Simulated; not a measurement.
# Si2Mo(110) (I4/mmm bulk, slab 7 Å thick) with one adsorbed Si per surface cell: relaxation and tunnelling images, part 4 of 4

Aim: relax Si2Mo(110) (I4/mmm bulk, slab 7 Å thick) with one adsorbed Si per surface cell, then simulate its STM images at several biases, and see how charge moves on adsorption.

DFT PBE, scalar-relativistic, plane waves, PAW.

### Step 8. The adsorbate layer alone

input.yaml reads:

```yaml
crystal:
  lattice:
    - [4.5254834, 0.0, 0.0]
    - [-2.2627417, 3.9305, 0.0]
    - [0.0, 0.0, 29.108225202]
  atoms:
    - { symbol: Si, position: [0.8201300872, 0.6402601744, 0.6434811316], spin: 2.0 }
basis:
  ecutwfc: 420.0
  fft_grid_basis: typed
kpoints:
  mp_grid: { grid: [7, 7, 1] }
hamiltonian:
  xc: pbe
  pseudopotentials: { kind: paw }
scf:
  occupations: { method: gaussian, width: 0.1 }
output:
  forces: true
  eigenvalues: true
  populations: true
  write_density: true
  volumetric_format: npy
efield:
  axis: 3
  dipole_correction: true
  ramp_width: 0.04
magnetization:
  spin_polarized: true
```

Run with:

```
$ dft run input.yaml --threads 2 --pin off --max-ram 4423MiB --backend cpu --events-out ev --progress --plain --runs-dir out
```

Log:

```text
Warning: RAYON_NUM_THREADS=2 ignored (pool sized by the plan → 2); use --threads N
Engine: dft, x86_64-unknown-linux-gnu
Pseudopotentials: kind: paw
Pseudopotential: Si, paw, valence charge 4, recommended cutoff 420 eV (normal), Si.paw
Functional definition: PBE
  parameter kappa = 0.804
  parameter beta = 0.06672455060314922
  exchange = pbe_x(kappa = kappa, mu = beta*pi^2/3)
  correlation = pbe_c(beta = beta)
Crystal: 1 atoms, lattice volume = 517.760 Å³
Basis set: ecut = 420 eV, 10103 PW (Γ), exchange–correlation on 64×64×400 points (8 copies of the dense FFT grid, shifted against one another)
Bands: 7, of which v1, the nominal top of the filled ones, is band 2 counted from 1 (1 counted from 0)
Symmetry: 4 space group operations
k-points: 16 of 49
Non-local potential: Si, projectors of the file, l = 0: 2, l = 1: 2, l = 2: 2
PAW form: soft (Blöchl's): semilocal exchange-correlation on the pseudo side does not see the compensation charge
PAW one-centre angular grid: Si, 110 points (default); XC on 64 Gauss nodes
Initial density: superposition of atomic densities (neutral atoms: chi_scale 0, normalization atom)
Starting moments: Σ|m| = 2 μB on 1 of 1 site
Initial wavefunctions: pseudopotential atomic-orbital guess
Functional: x = pbe(κ = 0.804, μ = 0.2195149727645171), c = pbe(β = 0.06672455060314922)
iter 1 solved again at ethr=1.59e-3 eV; its pass at ethr=3.10e-3 eV (dr2=6.35e-2 eV) is discarded
SCF iter   1: F=—  HF=-631.655402 eV  |F-HF|=—  |Δ(HF+E_count)|=         —  Δρ=3.74e-3 (↑3.74e-3 ↓2.09e-3)  dr2=6.25e-2  dr2_m=3.25e-2  M=2.000 μB ∫|m|=2.000 μB  β_m=0.30  ethr=1.59e-3  p=0.000 e·Å  D=1.81e-9 V/Å  ΔV_dip=-0.00 eV  dr2_dipole=3.90e-14  V_vac-E_F(+/−)=4.55/4.55 eV  ⟨swp⟩=1.0  Hψ=2761  notcnv=0
efield: sawtooth ramp at fractional position 0.1235 (placed from the atoms, in the widest stretch of the axis that holds none; the zero of the levels goes with the place), width 0.0400; the density the first Hamiltonian is built on has a dipole p = 0.000 e·Å; the dipole correction subtracts the counter field D = 1.81e-9 V/Å, which shifts the + side's vacuum level by -0.00 eV against the − side's; the planar-averaged density in the ramp window peaks in size at 1.2e-8 e/Å³
preconditioner: auto → none  [metal: Δε(μ)=0.117 eV  Ē_g=5.739 eV  σ=0.100 eV  W_gap=0.46  n_scr=10 (ndim 8)  ℏωp=2.8 eV  f_vac=0.788  D(μ)=2.22/eV (n_scr^D=8)  sad-step TF]
SCF iter   2: F=—  HF=-631.676245 eV  |F-HF|=—  |Δ(HF+E_count)|=   2.08e-2  Δρ=2.77e-3 (↑2.77e-3 ↓1.50e-3)  dr2=3.55e-2  dr2_m=1.78e-2  M=2.000 μB ∫|m|=2.000 μB  β_m=0.30  ethr=1.56e-3  p=0.000 e·Å  D=2.58e-9 V/Å  ΔV_dip=-0.00 eV  dr2_dipole=2.83e-17  V_vac-E_F(+/−)=4.55/4.55 eV  ⟨swp⟩=1.5  Hψ=240  notcnv=0  κ⁻¹=1.0e0(r=1)
SCF iter   3: F=—  HF=-631.682889 eV  |F-HF|=—  |Δ(HF+E_count)|=   6.64e-3  Δρ=1.30e-3 (↑1.08e-3 ↓1.30e-3)  dr2=3.99e-3  dr2_m=5.91e-3  M=1.998 μB ∫|m|=1.998 μB  β_m=0.30  ethr=8.88e-4  p=-0.000 e·Å  D=-1.32e-7 V/Å  ΔV_dip=0.00 eV  dr2_dipole=5.12e-13  V_vac-E_F(+/−)=4.60/4.60 eV  ⟨swp⟩=3.6  Hψ=442  notcnv=0  κ⁻¹=1.6e-3(r=2)
SCF iter   4: F=—  HF=-631.690044 eV  |F-HF|=—  |Δ(HF+E_count)|=   7.15e-3  Δρ=1.26e-3 (↑1.26e-3 ↓7.67e-4)  dr2=4.11e-3  dr2_m=4.58e-3  M=1.999 μB ∫|m|=1.999 μB  β_m=0.30  ethr=9.98e-5  p=-0.000 e·Å  D=-3.01e-7 V/Å  ΔV_dip=0.00 eV  dr2_dipole=2.66e-13  V_vac-E_F(+/−)=4.62/4.62 eV  ⟨swp⟩=2.7  Hψ=374  notcnv=0  defer=2  κ⁻¹=2.1e-4(r=3)
SCF iter   5: F=—  HF=-631.694426 eV  |F-HF|=—  |Δ(HF+E_count)|=   4.38e-3  Δρ=9.47e-4 (↑9.47e-4 ↓5.75e-4)  dr2=2.14e-3  dr2_m=2.59e-3  M=1.998 μB ∫|m|=1.998 μB  β_m=1.20  ethr=9.98e-5  p=-0.000 e·Å  D=-2.99e-7 V/Å  ΔV_dip=0.00 eV  dr2_dipole=3.93e-13  V_vac-E_F(+/−)=4.67/4.67 eV  ⟨swp⟩=1.6  Hψ=272  notcnv=0  defer=2
Mixer restart at iter 5: flushing history
spin-set hold released at iteration 5 (site moments contracting): the magnetisation degrees of freedom join the quasi-Newton model from the next iteration; the mixer history was flushed
SCF iter   6: F=—  HF=-631.702501 eV  |F-HF|=—  |Δ(HF+E_count)|=   8.08e-3  Δρ=5.38e-4 (↑5.38e-4 ↓1.58e-4)  dr2=3.59e-3  dr2_m=1.91e-4  M=1.992 μB ∫|m|=1.993 μB  β_m=1.20  ethr=5.35e-5  p=-0.000 e·Å  D=-1.42e-7 V/Å  ΔV_dip=0.00 eV  dr2_dipole=1.55e-13  V_vac-E_F(+/−)=4.70/4.70 eV  ⟨swp⟩=3.0  Hψ=424  notcnv=0  defer=2  κ⁻¹=1.0e0(r=1)
density mixer auto → broyden: no gap read (density of states about μ 1.51 of a free-electron gas's, 10 screened modes)
SCF iter   7: F=—  HF=-631.701743 eV  |F-HF|=—  |Δ(HF+E_count)|=   7.58e-4  Δρ=3.50e-4 (↑3.50e-4 ↓1.99e-4)  dr2=2.25e-3  dr2_m=2.93e-5  M=1.988 μB ∫|m|=1.988 μB  β_m=1.20  ethr=5.35e-5  p=-0.000 e·Å  D=-7.09e-8 V/Å  ΔV_dip=0.00 eV  dr2_dipole=6.89e-16  V_vac-E_F(+/−)=4.72/4.72 eV  ⟨swp⟩=1.5  Hψ=429  notcnv=0  defer=3  κ⁻¹=1.1e-1(r=2)
SCF iter   8: F=—  HF=-631.700724 eV  |F-HF|=—  |Δ(HF+E_count)|=   1.02e-3  Δρ=1.23e-4 (↑1.23e-4 ↓5.98e-5)  dr2=6.18e-5  dr2_m=3.81e-5  M=1.975 μB ∫|m|=1.975 μB  β_m=1.20  ethr=5.35e-5  p=-0.000 e·Å  D=-1.42e-7 V/Å  ΔV_dip=0.00 eV  dr2_dipole=1.54e-13  V_vac-E_F(+/−)=4.76/4.76 eV  ⟨swp⟩=2.0  Hψ=271  notcnv=0  defer=4  κ⁻¹=9.7e-3(r=3)
SCF iter   9: F=—  HF=-631.700820 eV  |F-HF|=—  |Δ(HF+E_count)|=   9.58e-5  Δρ=2.72e-5 (↑1.80e-5 ↓2.72e-5)  dr2=5.24e-6  dr2_m=1.93e-6  M=1.981 μB ∫|m|=1.981 μB  β_m=1.20  ethr=1.55e-6  p=-0.000 e·Å  D=-4.25e-8 V/Å  ΔV_dip=0.00 eV  dr2_dipole=9.94e-15  V_vac-E_F(+/−)=4.75/4.75 eV  ⟨swp⟩=2.6  Hψ=337  notcnv=0  defer=8  κ⁻¹=3.8e-3(r=4)
SCF iter  10: F=—  HF=-631.700813 eV  |F-HF|=—  |Δ(HF+E_count)|=   7.07e-6  Δρ=9.94e-6 (↑5.55e-6 ↓9.94e-6)  dr2=1.38e-6  dr2_m=1.09e-7  M=1.984 μB ∫|m|=1.984 μB  β_m=1.20  ethr=1.31e-7  p=-0.000 e·Å  D=-1.79e-8 V/Å  ΔV_dip=0.00 eV  dr2_dipole=5.64e-16  V_vac-E_F(+/−)=4.75/4.75 eV  ⟨swp⟩=2.1  Hψ=266  notcnv=0  defer=7  κ⁻¹=6.6e-4(r=5)
SCF iter  11: F=—  HF=-631.700798 eV  |F-HF|=—  |Δ(HF+E_count)|=   1.55e-5  Δρ=3.35e-6 (↑3.35e-6 ↓2.69e-6)  dr2=2.31e-7  dr2_m=4.13e-9  M=1.985 μB ∫|m|=1.985 μB  β_m=1.20  ethr=3.45e-8  p=-0.000 e·Å  D=-7.80e-9 V/Å  ΔV_dip=0.00 eV  dr2_dipole=1.88e-16  V_vac-E_F(+/−)=4.75/4.75 eV  ⟨swp⟩=2.0  Hψ=286  notcnv=0  defer=5  κ⁻¹=1.7e-5(r=6)
SCF iter  12: F=—  HF=-631.700794 eV  |F-HF|=—  |Δ(HF+E_count)|=   3.28e-6  Δρ=1.39e-6 (↑1.39e-6 ↓1.20e-6)  dr2=3.00e-8  dr2_m=2.25e-9  M=1.985 μB ∫|m|=1.985 μB  β_m=1.20  ethr=2.50e-9  p=0.000 e·Å  D=1.32e-9 V/Å  ΔV_dip=-0.00 eV  dr2_dipole=6.27e-17  V_vac-E_F(+/−)=4.75/4.75 eV  ⟨swp⟩=10.1  Hψ=1463  notcnv=0  κ⁻¹=7.3e-6(r=7)
iter 13 met the thresholds in force, and the SCF goes on: an eigenvalue changes by 3.28 meV, over its tolerance of 0.50 meV (output.eigenvalues, Limitations)
SCF iter  13: F=-631.700794 eV  HF=-631.700794 eV  |F-HF|=9.80e-9  |Δ(HF+E_count)|=   3.29e-7  Δρ=3.83e-7 (↑3.83e-7 ↓3.06e-7)  dr2=1.20e-9  dr2_m=3.05e-10  M=1.985 μB ∫|m|=1.985 μB  β_m=1.20  ethr=7.50e-10  p=0.000 e·Å  D=6.41e-9 V/Å  ΔV_dip=-0.00 eV  dr2_dipole=3.59e-17  V_vac-E_F(+/−)=4.75/4.75 eV  ⟨swp⟩=7.8  Hψ=1201  notcnv=0  κ⁻¹=2.0e-7(r=8)
iter 14 met the thresholds in force, and the SCF goes on: an eigenvalue changes by 2.39 meV, over its tolerance of 0.50 meV (output.eigenvalues, Limitations)
SCF iter  14: F=-631.700794 eV  HF=-631.700794 eV  |F-HF|=3.99e-9  |Δ(HF+E_count)|=   5.53e-9  Δρ=1.84e-7 (↑1.84e-7 ↓1.35e-7)  dr2=3.93e-10  dr2_m=2.62e-11  M=1.985 μB ∫|m|=1.985 μB  β_m=1.00  ethr=3.00e-11  p=0.000 e·Å  D=4.55e-9 V/Å  ΔV_dip=-0.00 eV  dr2_dipole=4.76e-18  V_vac-E_F(+/−)=4.75/4.75 eV  ⟨swp⟩=1.8  Hψ=758  notcnv=0
Mixer restart at iter 14: flushing history
SCF iter  15: F=-631.700794 eV  HF=-631.700794 eV  |F-HF|=2.41e-11  |Δ(HF+E_count)|=   3.81e-9  Δρ=6.40e-8 (↑6.40e-8 ↓1.97e-8)  dr2=2.39e-11  dr2_m=6.44e-12  M=1.985 μB ∫|m|=1.985 μB  ethr=9.83e-12  p=0.000 e·Å  D=2.73e-9 V/Å  ΔV_dip=-0.00 eV  dr2_dipole=1.67e-17  V_vac-E_F(+/−)=4.75/4.75 eV  ⟨swp⟩=2.1  Hψ=806  notcnv=0
SCF 1 converged in 15 iterations: F = -631.700794 eV  dr2 = 2.39e-11
this state was not tested for a lower state beside it, because the mixer in use, unlike msr1, does not test its closes by its own steps (another_mixer; see scf.mixing.algorithm and scf.lower_state_search)
SCF converged after 15 iterations
an eigenvalue changed by more than its tolerance at an iteration that met the thresholds in force, so the SCF went on 2 times, its first undamped step at iteration 14: the last check found none over its tolerance
Magnetization: 1.9854 μB (2.9927 up, 1.0073 down)
Absolute magnetization: 1.9854 μB (∫|ρ↑−ρ↓|, with the PAW one-centre terms)
Spin contamination: 0.0009 ħ² per cell (⟨S²⟩ above its minimum at these occupations)
Per-site moments (μB) at R_I (Å): [(1.6650403547377781, 1.8667619025000002)]
Free energy (F): -631.700794 eV
Harris-Foulkes:  -631.700794 eV  (|F-HF|=2.41e-11)
Internal energy: -631.689183 eV  (E = F + TS)
E sigma→0 (E₀):  -631.694988 eV
Entropy (-TS):   -0.011611 eV (-11.611 meV/atom)
Fermi energy:    -4.236424 eV
Dipole field:    D = 0.000000 V/Å  (p = 0.000000 e·Å, saw-weighted, corrected)
Work function:   Φ+ = 4.7474 eV   Φ− = 4.7474 eV
Levels:          The Fermi level and band energies are counted from a zero that moves with the ramp; work functions are not
--- Per-component energies (eV) ---
  E_band       = -30.444513
  E_kinetic    = 33.593525
  E_local      = -390.437368  (includes V_loc(G=0)·N_el)
  E_nonlocal   = 26.248318
  E_hartree    = 171.214865
  E_xc         = -51.152805
  E_vxc        = -41.054236  (∫ρ·V_xc dr)
  E_paw        = -511.468613  (= ΣΔE_a)
  E_vpaw       = -1.224487  (= ΣTr[D̂ρ^β])
  E_aug_tail   = 0.000009  (compensation charges beyond the density's cutoff)
  E_efield     = 0.000000  (sawtooth field / dipole correction)
  E_vefield    = 0.000000  (∫n·V_field dr)
  E_ewald      = 90.312888
  E_smearing   = -0.011611  (= −TS)
  E_closure    = 0.000000  (closes the sum)
  Σ components = -631.700794   (vs F -631.700794, Δ=0.00e0)
--- Forces (eV/Å), atoms counted from 1 ---
  atom   1  Si     0.00000000     0.00000000    -0.00000002
  max |Σ_I F_I| component: 1.58e-8 eV/Å
--- Band table (eV; the first three rows and the last of 32) ---
  k-point 0 ↑: bands = ["-11.5915", "-4.8692", "-3.4319", "-3.4231", "-0.4700", "0.2187", "0.5514"]
  k-point 1 ↑: bands = ["-11.5189", "-4.7820", "-3.9423", "-3.5212", "-0.2009", "0.3757", "0.7653"]
  k-point 2 ↑: bands = ["-11.3422", "-4.8233", "-4.5661", "-3.7207", "0.3964", "0.7281", "1.3103"]
  k-point 15 ↓: bands = ["-9.6189", "-3.8217", "-2.6778", "-2.5059", "1.7311", "1.7497", "2.0264"]
--- Löwdin populations: 1 site ---
  site symbol       q [e]    m [muB]
     0     Si      3.9951     1.9822
  spilling = 0.001234 (of n_electrons = 4.000000)
```

It took 4.9 s on 2 threads of AMD EPYC 9R45 (Zen 5), shared host; peak memory 0.69 GiB.

Read from this run: work function 4.75 eV.

### Step 9. Density difference of adsorption

Slab with adsorbate less slab and adsorbate layer alone, all at the adsorbed geometry (valence pseudo-densities).

About 0.10 electrons move from the surface to the adsorbate side of the mid-plane, and 0.63 electrons are displaced in all. The induced dipole is −0.06 e Å per cell along the outward normal.

The interaction energy at fixed geometry is −3.49 eV per adsorbate: a strong chemical bond. The adsorbate kept the symmetry of its starting site, which needn't be the most stable one. The top face's vacuum level stands 4.68 eV above the Fermi level with the adsorbate and 4.22 eV for the slab alone at the same geometry (+0.46 eV).

### Step 10. What came out

The summary covers parts 1 to 4.

| quantity | value |
| --- | --- |
| work function, top face | 4.67 eV |
| gap of the slab on its mesh | none (metal) |
| corrugation at −0.25 V, tip 4.5 Å up | 34 pm |
| corrugation at +0.25 V, tip 2.9 Å up | 92 pm |
| interaction energy at fixed geometry | -3.49 eV |
| height of the adsorbate over the top atom | 1.80 Å |

**Reading.** At −0.25 V the brightest spots lie over the adsorbed Si atom; the darkest points are over the Si atoms about 2.4 Å below the slab's top atoms. At +0.25 V the brightest spots lie over the adsorbed Si atom; the darkest points are over the Si atoms about 2.4 Å below the slab's top atoms. The interaction energy at fixed geometry is −3.49 eV per adsorbate: a strong chemical bond. The adsorbate kept the symmetry of its starting site, which needn't be the most stable one. The model has an s-wave tip and no tip-sample forces.
